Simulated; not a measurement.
# C6H4OZr: single points with varied inputs, part 2 of 2

Gaussian basis; the settings change from run to run. The steps go on from the part before.

## 8. LC-wPBE/cc-pVTZ-DK

Set apart from the defaults: the search for lower states set to full.

The input, in.yaml:

```yaml
crystal:
  periodic: [false, false, false]
  atoms:
    - {symbol: C, position_ang: [0.040002, 1.296324, 3.012560]}
    - {symbol: C, position_ang: [0.175268, 0.913259, 1.866353]}
    - {symbol: Zr, position_ang: [0.358326, 0.185357, -0.185161]}
    - {symbol: O, position_ang: [1.878781, 0.970455, -0.973905]}
    - {symbol: C, position_ang: [-1.405374, 0.748739, -1.344384]}
    - {symbol: C, position_ang: [-2.410326, 1.039289, -1.964423]}
    - {symbol: C, position_ang: [0.602844, -1.985336, -0.195063]}
    - {symbol: C, position_ang: [0.701400, -3.197342, -0.183431]}
    - {symbol: H, position_ang: [-0.081151, 1.630793, 4.018819]}
    - {symbol: H, position_ang: [2.648865, 1.366976, -1.372805]}
    - {symbol: H, position_ang: [-3.293970, 1.292732, -2.506667]}
    - {symbol: H, position_ang: [0.785336, -4.261256, -0.171884]}
basis:
  gaussian: {orbitals: cc-pVTZ-DK}
hamiltonian: {xc: {name: LC-wPBE}}
scf: {lower_state_search: full}
output: {forces: true}
```

Launch:

```console
> dft run in.yaml --threads 2 --pin off --events-out ev --progress --plain --max-ram 32768MiB --backend cuda --devices 0, --max-vram 18GiB
```

Output:

```text
Functional definition: LC-wPBE
  name "LC-wPBE"
  cite "Vydrov & Scuseria, J. Chem. Phys. 125, 234109 (2006) doi:10.1063/1.2409292"
  cite "Heyd & Scuseria, J. Chem. Phys. 120, 7274 (2004) doi:10.1063/1.1668634"
  cite "Ernzerhof & Perdew, J. Chem. Phys. 109, 3313 (1998) doi:10.1063/1.476928"
  cite "Perdew, Burke & Ernzerhof, Phys. Rev. Lett. 77, 3865 (1996) doi:10.1103/PhysRevLett.77.3865"
  parent pbe
  parameter omega = 0.4/bohr
  exchange = pbe_x_sr(omega) + exact_x_lr(omega)
  correlation = pbe_c
1937 factors; their error is unknown
577 factors; integrals over basis functions are off by at most 6.1e-5 eV
mean field evaluation 1: about -106225.2713 eV, gradient 7.9e1 eV
mean field evaluation 2: about -106222.5301 eV, gradient 9.3e1 eV
mean field evaluation 4: about -106237.2276 eV, gradient 5.3e0 eV
mean field evaluation 8: about -106237.2964 eV, gradient 2.6e-1 eV
mean field evaluation 16: about -106237.2680 eV, gradient 3.6e-4 eV
mean field evaluation 32: about -106237.2912 eV, gradient 2.7e-1 eV
mean field evaluation 64: about -106237.2680 eV, gradient 1.2e-4 eV
mean field -106237.26799908 eV, -3904.1475887597 hartree, gradient 3.4e-5 eV, S^2 0.000000; 3 other end points of the search recorded, 0 dependent functions left out
the calculation of the forces begins
reference -106237.26799909 eV, -3904.1475887601 hartree; 44, 44 occupied and 299, 299 virtual orbitals, 1937 factors
Total energy: -106237.26799909 eV, -3904.1475887601 hartree
Relativity: scalar
Atom 0 at     0.040002     1.296324     3.012560 Å, force     0.111900    -0.329988    -0.978706 eV/Å
Atom 1 at     0.175268     0.913259     1.866353 Å, force    -0.104137     0.373386     1.068174 eV/Å
Atom 2 at     0.358326     0.185357    -0.185161 Å, force     0.248956     0.128542    -0.128961 eV/Å
Atom 3 at     1.878781     0.970455    -0.973905 Å, force    -0.208607    -0.107889     0.108494 eV/Å
Atom 4 at    -1.405374     0.748739    -1.344384 Å, force    -0.923183     0.285579    -0.596059 eV/Å
Atom 5 at    -2.410326     1.039289    -1.964423 Å, force     0.855191    -0.250149     0.532107 eV/Å
Atom 6 at     0.602844    -1.985336    -0.195063 Å, force     0.115827    -1.129903    -0.001098 eV/Å
Atom 7 at     0.701400    -3.197342    -0.183431 Å, force    -0.087713     1.034420    -0.007858 eV/Å
Atom 8 at    -0.081151     1.630793     4.018819 Å, force     0.000443     0.000055    -0.000713 eV/Å
Atom 9 at     2.648865     1.366976    -1.372805 Å, force    -0.009671    -0.004782     0.004883 eV/Å
Atom 10 at    -3.293970     1.292732    -2.506667 Å, force     0.000627     0.000252    -0.000109 eV/Å
Atom 11 at     0.785336    -4.261256    -0.171884 Å, force     0.000368     0.000478    -0.000153 eV/Å
Dipole moment:     0.226652     0.116586    -0.117794 e Å
```

It took 17 s on 1 × H100 (card shared with other runs) with 2 threads of AMD EPYC 7R13, shared host; peak host memory 0.98 GiB.

Largest force 1.136 eV/Å, dipole 1.35 D.

## 9. SPW92/STO-3G

This run has multiplicity 3, atoms shaken by 0.15 Å, finite nuclei, a point charge of 2.00 e beside it.

The input, in.yaml:

```yaml
crystal:
  periodic: [false, false, false]
  atoms:
    - {symbol: C, position_ang: [0.027875, 1.460637, 3.184942]}
    - {symbol: C, position_ang: [0.136311, 1.006137, 1.972500]}
    - {symbol: Zr, position_ang: [0.404958, 0.248722, -0.269572]}
    - {symbol: O, position_ang: [1.819929, 0.972171, -1.215068]}
    - {symbol: C, position_ang: [-1.300649, 0.904920, -1.520855]}
    - {symbol: C, position_ang: [-2.386497, 1.096975, -2.052126]}
    - {symbol: C, position_ang: [0.501229, -2.103595, -0.092422]}
    - {symbol: C, position_ang: [0.996456, -3.053606, -0.309764]}
    - {symbol: H, position_ang: [-0.230588, 1.803854, 4.194644]}
    - {symbol: H, position_ang: [2.622603, 1.367194, -1.271885]}
    - {symbol: H, position_ang: [-3.417250, 1.377156, -2.598430]}
    - {symbol: H, position_ang: [0.830975, -4.404921, -0.092046]}
basis:
  gaussian: {orbitals: STO-3G, nuclear_model: gaussian, point_charges: [{charge: 2.00, position_ang: [7.232, -0.651, -0.528]}]}
magnetization: {spin_polarized: true, initial_magnetization: 2}
hamiltonian: {xc: {name: SPW92}}
output: {forces: true}
```

Launch:

```console
> dft run in.yaml --threads 2 --pin off --events-out ev --progress --plain --max-ram 32768MiB --backend cpu
```

Output:

```text
Functional definition: SPW92
  name "SPW92"
  cite "Dirac, Proc. Camb. Phil. Soc. 26, 376 (1930) doi:10.1017/S0305004100016108"
  cite "Slater, Phys. Rev. 81, 385 (1951) doi:10.1103/PhysRev.81.385"
  cite "Perdew & Wang, Phys. Rev. B 45, 13244 (1992) doi:10.1103/PhysRevB.45.13244"
  exchange = slater_x
  correlation = pw_c
862 factors; integrals over basis functions are off by at most 6.6e-5 eV
mean field evaluation 1: about -103392.8387 eV, gradient 1.9e1 eV
mean field evaluation 2: about -103347.6655 eV, gradient 7.3e1 eV
mean field evaluation 4: about -103390.4394 eV, gradient 2.1e1 eV
mean field evaluation 8: about -103396.3491 eV, gradient 1.6e-2 eV
mean field evaluation 16: about -103396.0811 eV, gradient 1.8e-5 eV
mean field evaluation 32: about -103395.6373 eV, gradient 2.7e0 eV
mean field evaluation 64: about -103395.9335 eV, gradient 2.8e0 eV
mean field evaluation 96: about -103395.8910 eV, gradient 2.9e0 eV
mean field evaluation 128: about -103395.8647 eV, gradient 3.4e0 eV
mean field -103396.08108652 eV, -3799.7358955487 hartree, gradient 2.9e-6 eV, S^2 2.002296; 10 other end points of the search recorded, 0 dependent functions left out
the calculation of the forces begins
reference -103396.08112042 eV, -3799.7358967944 hartree; 45, 43 occupied and 21, 23 virtual orbitals, 862 factors
Total energy: -103396.08112042 eV, -3799.7358967944 hartree
Atom 0 at     0.027875     1.460637     3.184942 Å, force     0.041313    -0.814891    -1.581656 eV/Å
Atom 1 at     0.136311     1.006137     1.972500 Å, force     0.025177     0.322868    -0.825146 eV/Å
Atom 2 at     0.404958     0.248722    -0.269572 Å, force    -2.001213    -1.871938     2.115145 eV/Å
Atom 3 at     1.819929     0.972171    -1.215068 Å, force    -6.651778    -3.615815     0.800993 eV/Å
Atom 4 at    -1.300649     0.904920    -1.520855 Å, force     4.329397    -0.890829     2.998748 eV/Å
Atom 5 at    -2.386497     1.096975    -2.052126 Å, force    -6.673235     1.673439    -3.678141 eV/Å
Atom 6 at     0.501229    -2.103595    -0.092422 Å, force    -9.653210    24.290986     3.732673 eV/Å
Atom 7 at     0.996456    -3.053606    -0.309764 Å, force     8.521947   -27.838550    -2.618907 eV/Å
Atom 8 at    -0.230588     1.803854     4.194644 Å, force     0.105479     0.009303    -0.162572 eV/Å
Atom 9 at     2.622603     1.367194    -1.271885 Å, force     7.478309     4.061722    -0.961658 eV/Å
Atom 10 at    -3.417250     1.377156    -2.598430 Å, force     2.990229    -0.916286     1.621362 eV/Å
Atom 11 at     0.830975    -4.404921    -0.092046 Å, force     1.484375     5.701740    -1.458639 eV/Å
Dipole moment:    -0.142421     0.655241     0.102545 e Å
```

Run time: 12 s. Hardware: 2 threads of AMD EPYC 7R13, shared host.

Largest force 29.231 eV/Å, dipole 3.26 D, ⟨S²⟩ 2.002.

## 10. revPBE/cc-pVTZ-DK

Set apart from the defaults: D3(BJ) with three-body dispersion, high accuracy.

The input, in.yaml:

```yaml
crystal:
  periodic: [false, false, false]
  atoms:
    - {symbol: C, position_ang: [0.040002, 1.296324, 3.012560]}
    - {symbol: C, position_ang: [0.175268, 0.913259, 1.866353]}
    - {symbol: Zr, position_ang: [0.358326, 0.185357, -0.185161]}
    - {symbol: O, position_ang: [1.878781, 0.970455, -0.973905]}
    - {symbol: C, position_ang: [-1.405374, 0.748739, -1.344384]}
    - {symbol: C, position_ang: [-2.410326, 1.039289, -1.964423]}
    - {symbol: C, position_ang: [0.602844, -1.985336, -0.195063]}
    - {symbol: C, position_ang: [0.701400, -3.197342, -0.183431]}
    - {symbol: H, position_ang: [-0.081151, 1.630793, 4.018819]}
    - {symbol: H, position_ang: [2.648865, 1.366976, -1.372805]}
    - {symbol: H, position_ang: [-3.293970, 1.292732, -2.506667]}
    - {symbol: H, position_ang: [0.785336, -4.261256, -0.171884]}
basis:
  gaussian: {orbitals: cc-pVTZ-DK}
hamiltonian: {xc: {name: revPBE}, dispersion: d3bjatm}
accuracy: high
output: {forces: true}
```

Launch:

```console
> dft run in.yaml --threads 2 --pin off --events-out ev --progress --plain --max-ram 32768MiB --backend cuda --devices 0, --max-vram 18GiB
```

Output:

```text
Functional definition: revPBE
  name "revPBE"
  cite "Zhang & Yang, Phys. Rev. Lett. 80, 890 (1998) doi:10.1103/PhysRevLett.80.890"
  cite "Perdew, Burke & Ernzerhof, Phys. Rev. Lett. 77, 3865 (1996) doi:10.1103/PhysRevLett.77.3865"
  parameter kappa = 1.245
  parameter beta = 0.06672455060314922
  exchange = pbe_x(kappa = kappa, mu = beta*pi^2/3)
  correlation = pbe_c(beta = beta)
5617 factors; integrals over basis functions are off by at most 1.1e-7 eV
mean field evaluation 1: about -106220.7618 eV, gradient 1.1e2 eV
mean field evaluation 2: about -106016.6609 eV, gradient 3.3e2 eV
mean field evaluation 4: about -106231.9079 eV, gradient 7.6e1 eV
mean field evaluation 8: about -106247.3032 eV, gradient 3.9e-1 eV
mean field evaluation 16: about -106247.3018 eV, gradient 1.2e-3 eV
mean field -106247.30179956 eV, -3904.5163241262 hartree, gradient 1.2e-8 eV, S^2 0.000000; 0 other end points of the search recorded, 0 dependent functions left out
the calculation of the forces begins
reference -106247.30180922 eV, -3904.5163244811 hartree; 44, 44 occupied and 299, 299 virtual orbitals, 5617 factors
Total energy: -106247.94739837 eV, -3904.5400494446 hartree
Relativity: scalar
Atom 0 at     0.040002     1.296324     3.012560 Å, force    -0.117108     0.357305     1.053814 eV/Å
Atom 1 at     0.175268     0.913259     1.866353 Å, force     0.141597    -0.361010    -1.105457 eV/Å
Atom 2 at     0.358326     0.185357    -0.185161 Å, force    -0.306229    -0.158180     0.159240 eV/Å
Atom 3 at     1.878781     0.970455    -0.973905 Å, force     0.000087     0.000689    -0.000242 eV/Å
Atom 4 at    -1.405374     0.748739    -1.344384 Å, force     0.976205    -0.272790     0.588702 eV/Å
Atom 5 at    -2.410326     1.039289    -1.964423 Å, force    -0.920386     0.272547    -0.576442 eV/Å
Atom 6 at     0.602844    -1.985336    -0.195063 Å, force    -0.082972     1.168667    -0.017378 eV/Å
Atom 7 at     0.701400    -3.197342    -0.183431 Å, force     0.099043    -1.114947     0.006930 eV/Å
Atom 8 at    -0.081151     1.630793     4.018819 Å, force    -0.028936     0.064486     0.203717 eV/Å
Atom 9 at     2.648865     1.366976    -1.372805 Å, force     0.408173     0.210246    -0.211483 eV/Å
Atom 10 at    -3.293970     1.292732    -2.506667 Å, force    -0.181626     0.048451    -0.106194 eV/Å
Atom 11 at     0.785336    -4.261256    -0.171884 Å, force     0.012153    -0.215464     0.004794 eV/Å
Dipole moment:     0.212380     0.109210    -0.110394 e Å
```

It took 32 s on 1 × H100 (card shared with other runs) with 2 threads of AMD EPYC 7R13, shared host; peak host memory 1.6 GiB.

Largest force 1.172 eV/Å, dipole 1.26 D.

## 11. All runs side by side

| level | charge | multiplicity | geometry | functions | energy (eV) | time |
| --- | --- | --- | --- | --- | --- | --- |
| HSE06/def2-TZVPD | 0 | 3 | shaken | 338 | -9597.993 | 32 s |
| PBE0/ANO-RCC-VTZP | 0 | 1 | relaxed | 334 | -106236.130 | 7.5 s |
| RPA/STO-3G | 0 | 1 | shaken, point charge | 66 | -103514.942 | 6.5 s |
| revPBE/cc-pVTZ-DK | 0 | 1 | relaxed | 343 | -106247.302 | 6.5 s |
| wB97/def2-SVP | 0 | 1 | relaxed | 149 | -9602.483 | 9.5 s |
| BLYP/x2c-TZVPPall | 0 | 1 | relaxed | 352 | -106258.466 | 6.5 s |
| LC-wPBE/cc-pVTZ-DK | 0 | 1 | relaxed | 343 | -106237.268 | 17 s |
| SPW92/STO-3G | 0 | 3 | shaken, point charge | 66 | -103396.081 | 12 s |
| revPBE/cc-pVTZ-DK | 0 | 1 | relaxed | 343 | -106247.947 | 32 s |

## 12. Summary of results

This closing draws on all 2 parts.

```
                                         quantity                   value
                                             runs                       9
                                         quickest       RPA/STO-3G, 6.5 s
                                          slowest  HSE06/def2-TZVPD, 32 s
spread of total energies, same state and geometry              96656.0 eV
                  dipole, same state and geometry          1.23 to 1.37 D
```

Run time spans a factor of 5, from RPA/STO-3G to HSE06/def2-TZVPD. The jobs differ in tasks and options as well as level. Total energies at one charge and spin differ by 96656 eV between levels, so only differences within one level mean anything. Some of these runs are scalar-relativistic and others not, which shifts the totals of all-electron atoms past neon by eV; core potentials, where a basis has them, take the core out of the total altogether. At the PBE0-D4/def2-TZVP geometry and in the same state, runs without warnings or point charges leave forces up to 1.17 eV/Å (revPBE/cc-pVTZ-DK). At that geometry and state the dipole changes by 11 % between the lowest and highest value.
